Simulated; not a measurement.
# CH₆BNO: a spread of methods and bases, part 2 of 2

Gaussian basis; the settings change from run to run.

**6. LC-wPBE/x2c-TZVPPall**

This run has unrestricted orbitals, atoms shaken by 0.15 Å, density fitting with def2-universal-jkfit, a grid of angular degree 47.

The input, in.yaml:

```yaml
crystal:
  periodic: [false, false, false]
  atoms:
    - {symbol: B, position_ang: [-1.084021, 1.182180, -0.604915]}
    - {symbol: N, position_ang: [-0.487800, 0.644754, 0.306249]}
    - {symbol: C, position_ang: [0.467549, -0.698024, 0.472353]}
    - {symbol: O, position_ang: [1.697183, -0.834511, -0.037678]}
    - {symbol: H, position_ang: [-1.953869, 0.167601, -0.877282]}
    - {symbol: H, position_ang: [-1.291614, 2.103478, -0.576684]}
    - {symbol: H, position_ang: [0.382500, 1.261112, 0.671268]}
    - {symbol: H, position_ang: [-0.228784, -1.408997, -0.049788]}
    - {symbol: H, position_ang: [0.399950, -1.292176, 1.460227]}
    - {symbol: H, position_ang: [1.845886, -0.657990, -0.931839]}
basis:
  gaussian: {orbitals: x2c-TZVPPall, fitting: {mean_field: def2-universal-jkfit}, final_grid: {core_spheres: 20, valence_spheres: 16, degree: 47}}
magnetization: {spin_polarized: true, initial_magnetization: 0}
hamiltonian: {xc: {name: LC-wPBE}}
output: {forces: true}
```

On the command line:

```console
$ dft run in.yaml --threads 2 --pin off --events-out ev --progress --plain --max-ram 4352MiB
```

Log, cut to the lines that bear on the results:

```text
Functional definition: LC-wPBE
  name "LC-wPBE"
  cite "Vydrov & Scuseria, J. Chem. Phys. 125, 234109 (2006) doi:10.1063/1.2409292"
  cite "Heyd & Scuseria, J. Chem. Phys. 120, 7274 (2004) doi:10.1063/1.1668634"
  cite "Ernzerhof & Perdew, J. Chem. Phys. 109, 3313 (1998) doi:10.1063/1.476928"
  cite "Perdew, Burke & Ernzerhof, Phys. Rev. Lett. 77, 3865 (1996) doi:10.1103/PhysRevLett.77.3865"
  parent pbe
[...]
412 factors; integrals over basis functions are off by at most 1.1e0 eV
412 factors; integrals over basis functions are off by at most 2.9e-5 eV
[...]
mean field -5345.19286546 eV, -196.4322147038 hartree, gradient 2.6e-5 eV, S^2 0.000000; 0 other end points of the search recorded, 0 dependent functions left out
[...]
reference -5345.19286547 eV, -196.4322147040 hartree; 16, 16 occupied and 192, 192 virtual orbitals, 412 factors
Total energy: -5345.19286547 eV, -196.4322147040 hartree
Relativity: scalar
Atom 0 at    -1.084021     1.182180    -0.604915 Å, force    -7.484027    -9.448333    -7.227725 eV/Å
Atom 1 at    -0.487800     0.644754     0.306249 Å, force    16.021046    -4.153069    10.766336 eV/Å
Atom 2 at     0.467549    -0.698024     0.472353 Å, force    -6.603377    -3.360685    -0.669421 eV/Å
Atom 3 at     1.697183    -0.834511    -0.037678 Å, force     1.635354     1.076990     2.460733 eV/Å
Atom 4 at    -1.953869     0.167601    -0.877282 Å, force     1.008904     1.880377    -1.256576 eV/Å
Atom 5 at    -1.291614     2.103478    -0.576684 Å, force    -2.094040    11.275045    -0.780536 eV/Å
Atom 6 at     0.382500     1.261112     0.671268 Å, force    -3.012510    -0.642938    -0.219006 eV/Å
Atom 7 at    -0.228784    -1.408997    -0.049788 Å, force     0.374420     0.499850    -0.248744 eV/Å
Atom 8 at     0.399950    -1.292176     1.460227 Å, force     0.549373     2.431358    -0.716985 eV/Å
Atom 9 at     1.845886    -0.657990    -0.931839 Å, force    -0.395142     0.441403    -2.108077 eV/Å
Dipole moment:     0.446952    -0.063655    -0.043738 e Å
```

It took 8 s on 2 threads of Arm Neoverse V1, shared host; peak memory 0.43 GiB.

Largest force 19.744 eV/Å, dipole 2.18 D, ⟨S²⟩ 0.000.

**7. wB97M-V/def2-TZVP**

Options: atoms shaken by 0.15 Å.

The input, in.yaml:

```yaml
crystal:
  periodic: [false, false, false]
  atoms:
    - {symbol: B, position_ang: [-1.016698, 1.052220, -0.596458]}
    - {symbol: N, position_ang: [-0.239612, 0.791295, 0.531541]}
    - {symbol: C, position_ang: [0.467524, -0.870948, 0.547032]}
    - {symbol: O, position_ang: [1.624361, -0.928257, -0.063964]}
    - {symbol: H, position_ang: [-1.675231, 0.110628, -1.321713]}
    - {symbol: H, position_ang: [-1.506694, 2.121751, -0.919938]}
    - {symbol: H, position_ang: [0.417846, 1.006440, 0.965810]}
    - {symbol: H, position_ang: [-0.091908, -1.696340, -0.176652]}
    - {symbol: H, position_ang: [0.098657, -1.116544, 1.424509]}
    - {symbol: H, position_ang: [1.843795, -0.694040, -0.856878]}
basis:
  gaussian: {orbitals: def2-TZVP}
hamiltonian: {xc: {name: wB97M-V}}
```

Launched as before.

Log, cut to the lines that bear on the results:

```text
Functional definition: wB97M-V
  name "wB97M-V"
  cite "Mardirossian & Head-Gordon, J. Chem. Phys. 144, 214110 (2016) doi:10.1063/1.4952647"
  cite "Becke, J. Chem. Phys. 107, 8554 (1997) doi:10.1063/1.475007"
  cite "Vydrov & Van Voorhis, J. Chem. Phys. 133, 244103 (2010) doi:10.1063/1.3521275"
  # Of w^i u^j: cxij and so on, Table III.
[...]
  gx(w, u) = 1 - cx + cx01*u + cx10*w
  gss(w, u) = css00 + css04*u^4 + css10*w + css20*w^2 + css43*w^4*u^3
  gos(w, u) = cos00 + cos10*w + (cos20 + cos21*u)*w^2 + (cos60 + cos61*u)*w^6
[...]
      + integral(e_c_pw_mod_opposite_spin*gos(b97_w_opposite, b97_u_opposite)) + vv10(b, c)
919 factors; their error is unknown
268 factors; integrals over basis functions are off by at most 1.7e-5 eV
[...]
mean field -5343.08237273 eV, -196.3546555264 hartree, gradient 1.7e-5 eV, S^2 0.000000; 0 other end points of the search recorded, 0 dependent functions left out
reference -5343.08242203 eV, -196.3546573383 hartree; 16, 16 occupied and 144, 144 virtual orbitals, 919 factors
Total energy: -5343.08242203 eV, -196.3546573383 hartree
```

Run time: 7.5 s. Hardware: 2 threads of Arm Neoverse V1, shared host.

**8. wB97X-V/ANO-RCC-VTZP**

Options: a grid of angular degree 47.

The input, in.yaml:

```yaml
crystal:
  periodic: [false, false, false]
  atoms:
    - {symbol: B, position_ang: [-1.087767, 0.980714, -0.543655]}
    - {symbol: N, position_ang: [-0.093618, 0.544142, 0.318993]}
    - {symbol: C, position_ang: [0.366089, -0.810080, 0.472672]}
    - {symbol: O, position_ang: [1.704825, -0.973934, 0.088670]}
    - {symbol: H, position_ang: [-1.641958, 0.172661, -1.233422]}
    - {symbol: H, position_ang: [-1.361510, 2.144327, -0.576459]}
    - {symbol: H, position_ang: [0.401937, 1.203237, 0.902055]}
    - {symbol: H, position_ang: [-0.310641, -1.449787, -0.103804]}
    - {symbol: H, position_ang: [0.330560, -1.113498, 1.521902]}
    - {symbol: H, position_ang: [1.775185, -0.748883, -0.843953]}
basis:
  gaussian: {orbitals: ANO-RCC-VTZP, final_grid: {core_spheres: 20, valence_spheres: 16, degree: 47}}
hamiltonian: {xc: {name: wB97X-V}}
```

The command is unchanged.

Log, cut to the lines that bear on the results:

```text
Functional definition: wB97X-V
  name "wB97X-V"
  cite "Mardirossian & Head-Gordon, Phys. Chem. Chem. Phys. 16, 9904 (2014) doi:10.1039/C3CP54374A"
  cite "Becke, J. Chem. Phys. 107, 8554 (1997) doi:10.1063/1.475007"
  cite "Vydrov & Van Voorhis, J. Chem. Phys. 133, 244103 (2010) doi:10.1063/1.3521275"
[...]
      + integral(e_c_pw_opposite_spin*poly(b97_u_opposite, cos0, cos1)) + vv10(b, c)
1286 factors; their error is unknown
362 factors; integrals over basis functions are off by at most 1.2e-5 eV
[...]
mean field -5352.41218814 eV, -196.6975199189 hartree, gradient 1.4e-5 eV, S^2 0.000000; 0 other end points of the search recorded, 0 dependent functions left out
reference -5352.41218516 eV, -196.6975198093 hartree; 16, 16 occupied and 188, 188 virtual orbitals, 1286 factors
Total energy: -5352.41218516 eV, -196.6975198093 hartree
Relativity: scalar
```

Run time: 12 s. Hardware: 2 threads of Arm Neoverse V1, shared host; peak memory 0.5 GiB.

**9. r2SCAN/STO-3G**

Options: D3(BJ) with three-body dispersion.

Changes to in.yaml since step 8:

```diff
@@ -14,3 +14,4 @@
 basis:
-  gaussian: {orbitals: ANO-RCC-VTZP, final_grid: {core_spheres: 20, valence_spheres: 16, degree: 47}}
-hamiltonian: {xc: {name: wB97X-V}}
+  gaussian: {orbitals: STO-3G}
+hamiltonian: {xc: {name: r2SCAN}, dispersion: d3bjatm}
+output: {forces: true}
```

The command is unchanged.

Log, cut to the lines that bear on the results:

```text
Functional definition: r2SCAN
  name "r2SCAN"
  cite "Furness, Kaplan, Ning, Perdew & Sun, J. Phys. Chem. Lett. 11, 8208 (2020) doi:10.1021/acs.jpclett.0c02405"
  cite "Furness, Kaplan, Ning, Perdew & Sun, J. Phys. Chem. Lett. 11, 9248 (2020) doi:10.1021/acs.jpclett.0c03077"
  parent r2scan
[...]
366 factors; integrals over basis functions are off by at most 3.4e-5 eV
[...]
mean field -5276.18540069 eV, -193.8962371484 hartree, gradient 2.4e-5 eV, S^2 0.000000; 0 other end points of the search recorded, 0 dependent functions left out
[...]
reference -5276.18540650 eV, -193.8962373619 hartree; 16, 16 occupied and 10, 10 virtual orbitals, 366 factors
Total energy: -5276.22648879 eV, -193.8977471082 hartree
Atom 0 at    -1.087767     0.980714    -0.543655 Å, force    -0.572609     0.210811    -0.515767 eV/Å
Atom 1 at    -0.093618     0.544142     0.318993 Å, force    -2.054551     1.375785    -1.336498 eV/Å
Atom 2 at     0.366089    -0.810080     0.472672 Å, force    -0.117816    -1.415168    -0.269076 eV/Å
Atom 3 at     1.704825    -0.973934     0.088670 Å, force     2.582334    -1.323725     3.413940 eV/Å
Atom 4 at    -1.641958     0.172661    -1.233422 Å, force     0.370403     0.548213     0.484748 eV/Å
Atom 5 at    -1.361510     2.144327    -0.576459 Å, force     0.202799    -0.741950     0.012734 eV/Å
Atom 6 at     0.401937     1.203237     0.902055 Å, force     0.914414     1.105210     1.080281 eV/Å
Atom 7 at    -0.310641    -1.449787    -0.103804 Å, force    -0.823870    -0.416805    -0.377342 eV/Å
Atom 8 at     0.330560    -1.113498     1.521902 Å, force    -0.051378    -0.256228     0.867523 eV/Å
Atom 9 at     1.775185    -0.748883    -0.843953 Å, force    -0.449726     0.913857    -3.360544 eV/Å
Dipole moment:     0.169918    -0.041173     0.070840 e Å
```

It took 1.2 s on 2 threads of Arm Neoverse V1, shared host.

Largest force 4.481 eV/Å, dipole 0.91 D.

**10. SPW92/6-31G***

Options: relativity set to none.

Changes to in.yaml since step 9:

```diff
@@ -14,4 +14,3 @@
 basis:
-  gaussian: {orbitals: STO-3G}
-hamiltonian: {xc: {name: r2SCAN}, dispersion: d3bjatm}
-output: {forces: true}
+  gaussian: {orbitals: "6-31G*"}
+hamiltonian: {xc: {name: SPW92}, pseudopotentials: {relativity: none}}
```

Same command.

Log:

```text
Functional definition: SPW92
  name "SPW92"
  cite "Dirac, Proc. Camb. Phil. Soc. 26, 376 (1930) doi:10.1017/S0305004100016108"
  cite "Slater, Phys. Rev. 81, 385 (1951) doi:10.1103/PhysRev.81.385"
  cite "Perdew & Wang, Phys. Rev. B 45, 13244 (1992) doi:10.1103/PhysRevB.45.13244"
  exchange = slater_x
  correlation = pw_c
895 factors; their error is unknown
mean field evaluation 1: about -5294.9215 eV, gradient 6.3e1 eV
mean field evaluation 2: about -5275.3701 eV, gradient 1.1e2 eV
mean field evaluation 4: about -5302.9670 eV, gradient 5.9e0 eV
mean field evaluation 8: about -5303.0378 eV, gradient 1.1e-1 eV
mean field evaluation 16: about -5302.9795 eV, gradient 6.7e-5 eV
mean field -5302.97952099 eV, -194.8809029078 hartree, gradient 6.7e-5 eV, S^2 0.000000; 0 other end points of the search recorded, 0 dependent functions left out
reference -5302.97954325 eV, -194.8809037257 hartree; 16, 16 occupied and 56, 56 virtual orbitals, 895 factors
Total energy: -5302.97954325 eV, -194.8809037257 hartree
```

Wall time 0.55 s (2 threads of Arm Neoverse V1, shared host).

**11. The runs in one table**

```tsv
level	charge	multiplicity	geometry	functions	energy (eV)	time
wB97X/cc-pVTZ	-1	2	relaxed	204	-5347.344	21 s
wB97X/def2-mTZVPP	0	1	shaken, point charge	116	-5349.345	4.9 s
r2SCAN50/x2c-TZVPPall	1	2	shaken	208	-5336.039	25 s
revPBE0/6-31G	0	1	relaxed, point charge	48	-5344.502	2.1 s
LC-wPBE/x2c-TZVPPall	0	1	shaken	208	-5345.193	8 s
wB97M-V/def2-TZVP	0	1	shaken	160	-5343.082	7.5 s
wB97X-V/ANO-RCC-VTZP	0	1	relaxed	204	-5352.412	12 s
r2SCAN/STO-3G	0	1	relaxed	26	-5276.226	1.2 s
SPW92/6-31G*	0	1	relaxed	72	-5302.980	0.55 s
```

**12. Summary of results**

This closing draws on all 2 parts.

```
                                         quantity                        value
                                             runs                            9
                                         quickest         SPW92/6-31G*, 0.55 s
                                          slowest  r2SCAN50/x2c-TZVPPall, 25 s
spread of total energies, same state and geometry                      76.2 eV
```

In words: r2SCAN50/x2c-TZVPPall took 45 times as long as SPW92/6-31G*. The jobs differ in tasks and options as well as level. Total energies at one charge and spin differ by 76 eV between levels, so only differences within one level mean anything. At the PBE0-D4/def2-TZVP geometry and in the same state, runs without warnings or point charges leave forces up to 4.48 eV/Å (r2SCAN/STO-3G), against 19.7 eV/Å where the atoms were moved.
